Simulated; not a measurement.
**CsRb3: single points about a listed cell**

Aim: see how energy, forces, stress and gap of CsRb3 answer to moves of single atoms, further strains and shifts, swapped elements, distortions that keep the symmetry. Nothing is relaxed unless a step says so.

Program: an electronic-structure code. Level of theory: DFT PBEsol, scalar-relativistic, plane waves, PAW. These are calculated values, not measurements.

## Step 1: The system as given

It takes space group Fm-3m (No. 225, cubic). Conventional cell: a = 11.697 Å, b = 11.697 Å, c = 11.697 Å, α = 90.00°, β = 90.00°, γ = 90.00°.

Structure file:

```cif
data_structure
_symmetry_space_group_name_H-M 'P 1'
_symmetry_Int_Tables_number 1
_cell_length_a 8.2709
_cell_length_b 8.2709
_cell_length_c 8.2709
_cell_angle_alpha 60.000
_cell_angle_beta 60.000
_cell_angle_gamma 60.000
_cell_volume 400.08
loop_
_atom_site_label
_atom_site_type_symbol
_atom_site_fract_x
_atom_site_fract_y
_atom_site_fract_z
_atom_site_occupancy
Cs1 Cs 0.00000 0.00000 0.00000 1
Rb1 Rb 0.25000 0.25000 0.25000 1
Rb2 Rb 0.75000 0.75000 0.75000 1
Rb3 Rb 0.50000 0.50000 0.50000 1
```

The structure comes from the Materials Project (structure only).

## Step 2: A single atom displaced

What differs from the listed cell: atom 3 (Rb) moved by 0.23 Å.

input.yaml reads:

```yaml
crystal:
  lattice:
    - [0.0, 5.84841603, 5.84841603]
    - [5.84841603, 0.0, 5.84841603]
    - [5.84841603, 5.84841603, 0.0]
  atoms:
    - { symbol: Cs, position: [0.0, 0.0, 0.0] }
    - { symbol: Rb, position: [0.25, 0.25, 0.25] }
    - { symbol: Rb, position: [0.7619519541, 0.7212623043, 0.7720042486] }
    - { symbol: Rb, position: [0.5, 0.5, 0.5] }
basis:
  ecutwfc: 420
kpoints:
  mp_grid: { grid: [6, 6, 6] }
hamiltonian:
  xc: pbesol
scf:
  occupations: { method: gaussian, width: 0.1 }
output:
  forces: true
  stress: true
  eigenvalues: true
  populations: true
```

The run is started by

```bash
$ dft run input.yaml --threads 1 --pin off --max-ram 1331MiB --backend cpu --events-out ev --progress --plain --runs-dir out
```

What it wrote, cut to the lines that bear on the results:

```text
Warning: RAYON_NUM_THREADS=1 ignored (pool sized by the plan → 1); use --threads N
[...]
Pseudopotentials: kind: paw
Pseudopotential: Cs, paw, valence charge 9, recommended cutoff 420 eV (normal), Cs.paw
Pseudopotential: Rb, paw, valence charge 9, recommended cutoff 420 eV (normal), Rb.paw
Functional definition: PBEsol
[...]
Crystal: 4 atoms, lattice volume = 400.078 Å³
Basis set: ecut = 420 eV, 7799 PW (Γ), exchange–correlation on 120×120×120 points (8 copies of the dense FFT grid, shifted against one another)
Bands: 22, of which v1, the nominal top of the filled ones, is band 18 counted from 1 (17 counted from 0)
Symmetry: 1 space group operations
Space group: P1 (ITA 1), of the structure as read, at distance tolerance 7.4e-5 Å
k-points: 112 of 216 (time reversal used)
[...]
SCF iter   1: F=—  HF=-15236.749152 eV  |F-HF|=—  |Δ(HF+E_count)|=         —  Δρ=8.04e-4  dr2=6.26e-3  ethr=1.77e-3  ⟨swp⟩=6.7  Hψ=11828  notcnv=0
[...]
SCF iter   7: F=-15236.747826 eV  HF=-15236.747826 eV  |F-HF|=1.41e-8  |Δ(HF+E_count)|=   2.60e-7  Δρ=1.37e-6  dr2=1.34e-8  ethr=2.78e-10  ⟨swp⟩=10.0  Hψ=13740  notcnv=0
[...]
SCF converged after 7 iterations
Free energy (F): -15236.747826 eV
[...]
E sigma→0 (E₀):  -15236.735730 eV
Entropy (-TS):   -0.024192 eV (-6.048 meV/atom)
Fermi energy:    1.826163 eV
[...]
--- Forces (eV/Å), atoms counted from 1 ---
  atom   1  Cs    -0.00966422     0.02952936    -0.01599369
  atom   2  Rb    -0.00038904     0.00279196    -0.00120053
  atom   3  Rb     0.01138466    -0.05438244     0.02732503
  atom   4  Rb    -0.00133142     0.02206099    -0.01013103
[...]
--- Stress (GPa, compression-positive) ---
       -0.203282      -0.006347       0.010348
       -0.006347      -0.207118      -0.005932
        0.010348      -0.005932      -0.204138
  P = ⅓ Tr σ = -0.2048 GPa (-2.048 kbar)
--- Band table (eV; the first three rows and the last of 112) ---
  k-point 0: bands = ["-27.0646", "-27.0604", "-27.0368", "-22.0087", "-11.1597", "-11.1570", "-11.1559", "-11.1526", "-11.1525", "-11.1517", "-11.1149", "-11.1122", "-11.1095", "-8.7923", "-8.7889", "-8.7874", "-0.0221", "2.8488", "2.8582", "2.8630", "2.9178", "2.9335"]
[...]
--- Löwdin populations: 4 sites ---
  site symbol       q [e]
     0     Cs      8.8144
     1     Rb      9.0345
     2     Rb      9.0325
     3     Rb      9.0038
  spilling = 0.003189 (of n_electrons = 36.000000)
```

Wall time 2.6 min (1 thread of an x86-64 CPU, shared host); peak memory 1.1 GiB.

By site:

```
atom  Löwdin electrons
 Cs1              8.81
 Rb2              9.03
 Rb3              9.03
 Rb4              9.00
```

Sizes of the forces (eV/Å): Cs1 0.03, Rb2 0.00, Rb3 0.06, Rb4 0.02.

## Step 3: A change within a subgroup

The change: strain xx, yy, zz, yz, xz, xy = +4.8, +4.8, +4.8, -2.0, -2.0, -2.0 %; atoms moved by 0.06 Å root mean square, at most 0.08 Å.

input.yaml reads:

```yaml
crystal:
  lattice:
    - [-0.2339366412, 6.0123471313, 6.0123471313]
    - [6.0123471313, -0.2339366412, 6.0123471313]
    - [6.0123471313, 6.0123471313, -0.2339366412]
  atoms:
    - { symbol: Cs, position: [0.0, 0.0, 0.0] }
    - { symbol: Rb, position: [0.245811704, 0.245811704, 0.245811704] }
    - { symbol: Rb, position: [0.754188296, 0.754188296, 0.754188296] }
    - { symbol: Rb, position: [0.5, 0.5, 0.5] }
basis:
  ecutwfc: 420
kpoints:
  mp_grid: { grid: [6, 6, 6] }
hamiltonian:
  xc: pbesol
scf:
  occupations: { method: gaussian, width: 0.1 }
output:
  forces: true
  stress: true
  eigenvalues: true
  populations: true
```

The run is started by

```bash
$ dft run input.yaml --threads 1 --pin off --max-ram 1331MiB --backend cpu --events-out ev --progress --plain --runs-dir out
```

What it wrote, cut to the lines that bear on the results:

```text
Warning: RAYON_NUM_THREADS=1 ignored (pool sized by the plan → 1); use --threads N
[...]
[... 4 set-up lines as earlier in the session ...]
[...]
Crystal: 4 atoms, lattice volume = 460.029 Å³
Basis set: ecut = 420 eV, 8999 PW (Γ), exchange–correlation on 120×120×120 points (8 copies of the dense FFT grid, shifted against one another)
Bands: 22, of which v1, the nominal top of the filled ones, is band 18 counted from 1 (17 counted from 0)
Symmetry: 12 space group operations
Space group: R-3m (ITA 166), of the structure as read, at distance tolerance 7.7e-5 Å
k-points: 32 of 216
[...]
SCF iter   1: F=—  HF=-15236.625062 eV  |F-HF|=—  |Δ(HF+E_count)|=         —  Δρ=7.79e-4  dr2=7.13e-3  ethr=1.77e-3  ⟨swp⟩=7.0  Hψ=3406  notcnv=0
[...]
SCF converged after 7 iterations
Free energy (F): -15236.624404 eV
[...]
E sigma→0 (E₀):  -15236.611612 eV
Entropy (-TS):   -0.025583 eV (-6.396 meV/atom)
Fermi energy:    1.309628 eV
[...]
--- Forces (eV/Å), atoms counted from 1 ---
  atom   1  Cs    -0.00000000     0.00000000    -0.00000000
  atom   2  Rb     0.01520155     0.01520155     0.01520155
  atom   3  Rb    -0.01520155    -0.01520155    -0.01520155
  atom   4  Rb     0.00000000     0.00000000     0.00000000
[...]
--- Stress (GPa, compression-positive) ---
       -0.400520       0.050383       0.050383
        0.050383      -0.400520       0.050383
        0.050383       0.050383      -0.400520
  P = ⅓ Tr σ = -0.4005 GPa (-4.005 kbar)
--- Band table (eV; the first three rows and the last of 32) ---
[... band rows left out ...]
[...]
--- Löwdin populations: 4 sites ---
  site symbol       q [e]
     0     Cs      8.8161
     1     Rb      9.0231
     2     Rb      9.0231
     3     Rb      8.9943
  spilling = 0.003985 (of n_electrons = 36.000000)
```

Run time: 44 s. Hardware: 1 thread of an x86-64 CPU, shared host; peak memory 0.7 GiB.

Site by site:

```
atom  Löwdin electrons
 Cs1              8.82
 Rb2              9.02
 Rb3              9.02
 Rb4              8.99
```

## Step 4: Substitution of an element: Rb → Na, first probe

Against the listed cell: Na takes all sites of Rb, and lengths are scaled by 0.892 as a first guess of the size; strain xx, yy, zz, yz, xz, xy = +0.0, +0.0, +0.0, +0.0, +0.0, +0.0 %.

input.yaml reads:

```yaml
crystal:
  lattice:
    - [0.0, 5.2207302251, 5.2207302251]
    - [5.2207302251, 0.0, 5.2207302251]
    - [5.2207302251, 5.2207302251, 0.0]
  atoms:
    - { symbol: Cs, position: [0.0, 0.0, 0.0] }
    - { symbol: Na, position: [0.25, 0.25, 0.25] }
    - { symbol: Na, position: [0.75, 0.75, 0.75] }
    - { symbol: Na, position: [0.5, 0.5, 0.5] }
basis:
  ecutwfc: 420
kpoints:
  mp_grid: { grid: [4, 4, 4] }
hamiltonian:
  xc: pbesol
scf:
  occupations: { method: gaussian, width: 0.1 }
output:
  forces: true
  stress: true
  eigenvalues: true
```

The run is started by

```bash
$ dft run input.yaml --threads 1 --pin off --max-ram 1331MiB --backend cpu --events-out ev --progress --plain --runs-dir out
```

What it wrote, cut to the lines that bear on the results:

```text
[...]
SCF converged after 7 iterations
Free energy (F): -10012.847336 eV
[...]
E sigma→0 (E₀):  -10012.835327 eV
Entropy (-TS):   -0.024018 eV (-6.005 meV/atom)
Fermi energy:    0.948201 eV
[...]
--- Forces (eV/Å), atoms counted from 1 ---
  atom   1  Cs    -0.00000000     0.00000000     0.00000000
  atom   2  Na    -0.00000000    -0.00000000     0.00000000
  atom   3  Na     0.00000000     0.00000000    -0.00000000
  atom   4  Na     0.00000000    -0.00000000     0.00000000
[...]
--- Stress (GPa, compression-positive) ---
       -0.902682      -0.000000      -0.000000
       -0.000000      -0.902682       0.000000
        0.000000       0.000000      -0.902682
  P = ⅓ Tr σ = -0.9027 GPa (-9.027 kbar)
--- Band table (eV; the first three rows and the last of 8) ---
  k-point 0: bands = ["-52.3149", "-52.3044", "-52.3044", "-24.3904", "-24.3904", "-24.3904", "-24.3828", "-24.3828", "-24.3828", "-24.3825", "-24.3825", "-24.3825", "-22.5246", "-9.3101", "-9.3101", "-9.3101", "-1.2105", "2.1434", "2.1434", "2.1434", "2.6923", "3.1340"]
[...]
```

Wall time 7.1 s (1 thread of an x86-64 CPU, shared host); peak memory 0.47 GiB.

## Step 5: One element swapped: Rb → Na

input.yaml: that of step 4 with these lines changed.

```diff
@@ -13,3 +13,3 @@
 kpoints:
-  mp_grid: { grid: [4, 4, 4] }
+  mp_grid: { grid: [8, 8, 8] }
 hamiltonian:
```

The run is started by

```bash
$ dft run input.yaml --threads 1 --pin off --max-ram 1331MiB --backend cpu --events-out ev --progress --plain --runs-dir out
```

What it wrote, cut to the lines that bear on the results:

```text
Warning: RAYON_NUM_THREADS=1 ignored (pool sized by the plan → 1); use --threads N
[...]
[... 2 set-up lines as earlier in the session ...]
Pseudopotential: Na, paw, valence charge 9, recommended cutoff 420 eV (normal), Na.paw
[... 1 set-up line as earlier in the session ...]
[...]
Crystal: 4 atoms, lattice volume = 284.593 Å³
Basis set: ecut = 420 eV, 5601 PW (Γ), exchange–correlation on 100×100×100 points (8 copies of the dense FFT grid, shifted against one another)
Bands: 22, of which v1, the nominal top of the filled ones, is band 18 counted from 1 (17 counted from 0)
Symmetry: 48 space group operations
Space group: Fm-3m (ITA 225), of the structure as read, at distance tolerance 6.6e-5 Å
k-points: 29 of 512
[...]
SCF iter   1: F=—  HF=-10012.880285 eV  |F-HF|=—  |Δ(HF+E_count)|=         —  Δρ=1.04e-3  dr2=9.12e-3  ethr=1.77e-3  ⟨swp⟩=6.2  Hψ=2981  notcnv=0
[...]
SCF iter   8: F=-10012.876175 eV  HF=-10012.876175 eV  |F-HF|=3.04e-8  |Δ(HF+E_count)|=   5.62e-8  Δρ=3.67e-6  dr2=3.16e-8  ethr=2.78e-10  ⟨swp⟩=7.2  Hψ=2688  notcnv=0
[...]
SCF converged after 8 iterations
Free energy (F): -10012.876175 eV
[...]
E sigma→0 (E₀):  -10012.867431 eV
Entropy (-TS):   -0.017488 eV (-4.372 meV/atom)
Fermi energy:    0.891374 eV
[...]
--- Forces (eV/Å), atoms counted from 1 ---
  atom   1  Cs    -0.00000000     0.00000000     0.00000000
  atom   2  Na    -0.00000000     0.00000000    -0.00000000
  atom   3  Na    -0.00000000     0.00000000    -0.00000000
  atom   4  Na     0.00000000    -0.00000000     0.00000000
[...]
--- Stress (GPa, compression-positive) ---
       -0.922846       0.000000      -0.000000
       -0.000000      -0.922846       0.000000
       -0.000000       0.000000      -0.922846
  P = ⅓ Tr σ = -0.9228 GPa (-9.228 kbar)
--- Band table (eV; the first three rows and the last of 29) ---
[... band rows left out ...]
[...]
```

Run time: 18 s. Hardware: 1 thread of an x86-64 CPU, shared host; peak memory 0.54 GiB.

## Step 6: A change within the space group

The change: strain xx, yy, zz, yz, xz, xy = +2.4, +2.4, +2.4, +0.0, +0.0, +0.0 %.

input.yaml reads:

```yaml
crystal:
  lattice:
    - [0.0, 5.9864386483, 5.9864386483]
    - [5.9864386483, 0.0, 5.9864386483]
    - [5.9864386483, 5.9864386483, 0.0]
  atoms:
    - { symbol: Cs, position: [0.0, 0.0, 0.0] }
    - { symbol: Rb, position: [0.25, 0.25, 0.25] }
    - { symbol: Rb, position: [0.75, 0.75, 0.75] }
    - { symbol: Rb, position: [0.5, 0.5, 0.5] }
basis:
  ecutwfc: 420
kpoints:
  mp_grid: { grid: [6, 6, 6] }
hamiltonian:
  xc: pbesol
scf:
  occupations: { method: gaussian, width: 0.1 }
output:
  forces: true
  stress: true
  eigenvalues: true
```

The run is started by

```bash
$ dft run input.yaml --threads 1 --pin off --max-ram 1331MiB --backend cpu --events-out ev --progress --plain --runs-dir out
```

What it wrote, cut to the lines that bear on the results:

```text
Warning: RAYON_NUM_THREADS=1 ignored (pool sized by the plan → 1); use --threads N
[...]
[... 4 set-up lines as earlier in the session ...]
[...]
Crystal: 4 atoms, lattice volume = 429.077 Å³
Basis set: ecut = 420 eV, 8393 PW (Γ), exchange–correlation on 120×120×120 points (8 copies of the dense FFT grid, shifted against one another)
Bands: 22, of which v1, the nominal top of the filled ones, is band 18 counted from 1 (17 counted from 0)
[... 1 set-up line as earlier in the session ...]
Space group: Fm-3m (ITA 225), of the structure as read, at distance tolerance 7.5e-5 Å
k-points: 16 of 216
[...]
SCF iter   1: F=—  HF=-15236.706326 eV  |F-HF|=—  |Δ(HF+E_count)|=         —  Δρ=7.55e-4  dr2=4.94e-3  ethr=1.77e-3  ⟨swp⟩=7.0  Hψ=1687  notcnv=0
[...]
SCF iter   7: F=-15236.705624 eV  HF=-15236.705624 eV  |F-HF|=2.85e-8  |Δ(HF+E_count)|=   2.70e-7  Δρ=1.94e-6  dr2=2.53e-8  ethr=2.78e-10  ⟨swp⟩=9.8  Hψ=1870  notcnv=0
[...]
SCF converged after 7 iterations
Free energy (F): -15236.705624 eV
[...]
E sigma→0 (E₀):  -15236.693293 eV
Entropy (-TS):   -0.024663 eV (-6.166 meV/atom)
Fermi energy:    1.557755 eV
[...]
--- Forces (eV/Å), atoms counted from 1 ---
  atom   1  Cs    -0.00000000     0.00000000     0.00000000
  atom   2  Rb    -0.00000000     0.00000000    -0.00000000
  atom   3  Rb    -0.00000000     0.00000000     0.00000000
  atom   4  Rb    -0.00000000    -0.00000000    -0.00000000
[...]
--- Stress (GPa, compression-positive) ---
       -0.324661       0.000000      -0.000000
       -0.000000      -0.324661      -0.000000
        0.000000       0.000000      -0.324661
  P = ⅓ Tr σ = -0.3247 GPa (-3.247 kbar)
--- Band table (eV; the first three rows and the last of 16) ---
[... band rows left out ...]
[...]
```

Wall time 17 s (1 thread of an x86-64 CPU, shared host); peak memory 0.62 GiB.

## Step 7: Results

| step | case | energy (meV/atom) | pressure (GPa) | largest force (eV/Å) | gap on the mesh (eV) |
| --- | --- | --- | --- | --- | --- |
| 2 | a single atom displaced | +0.0 | -0.2 | 0.06 | 0.00 |
| 3 | a change within a subgroup | +31.0 | -0.4 | 0.03 | 0.00 |
| 5 | one element swapped: Rb → Na | n/a | -0.9 | 0.00 | 0.00 |
| 6 | a change within the space group | +10.6 | -0.3 | 0.00 | 0.00 |

Energies are counted from step 2, with the smearing taken to zero. Other atoms or functionals have another zero of energy (n/a). A gap of 0.00 means none on the mesh at this level.

In words: Among the distorted cells of the listed formula and level the largest force, 0.06 eV/Å, acts on Rb3 in step 2. The distorted cells of the listed formula and level show no gap on the mesh.
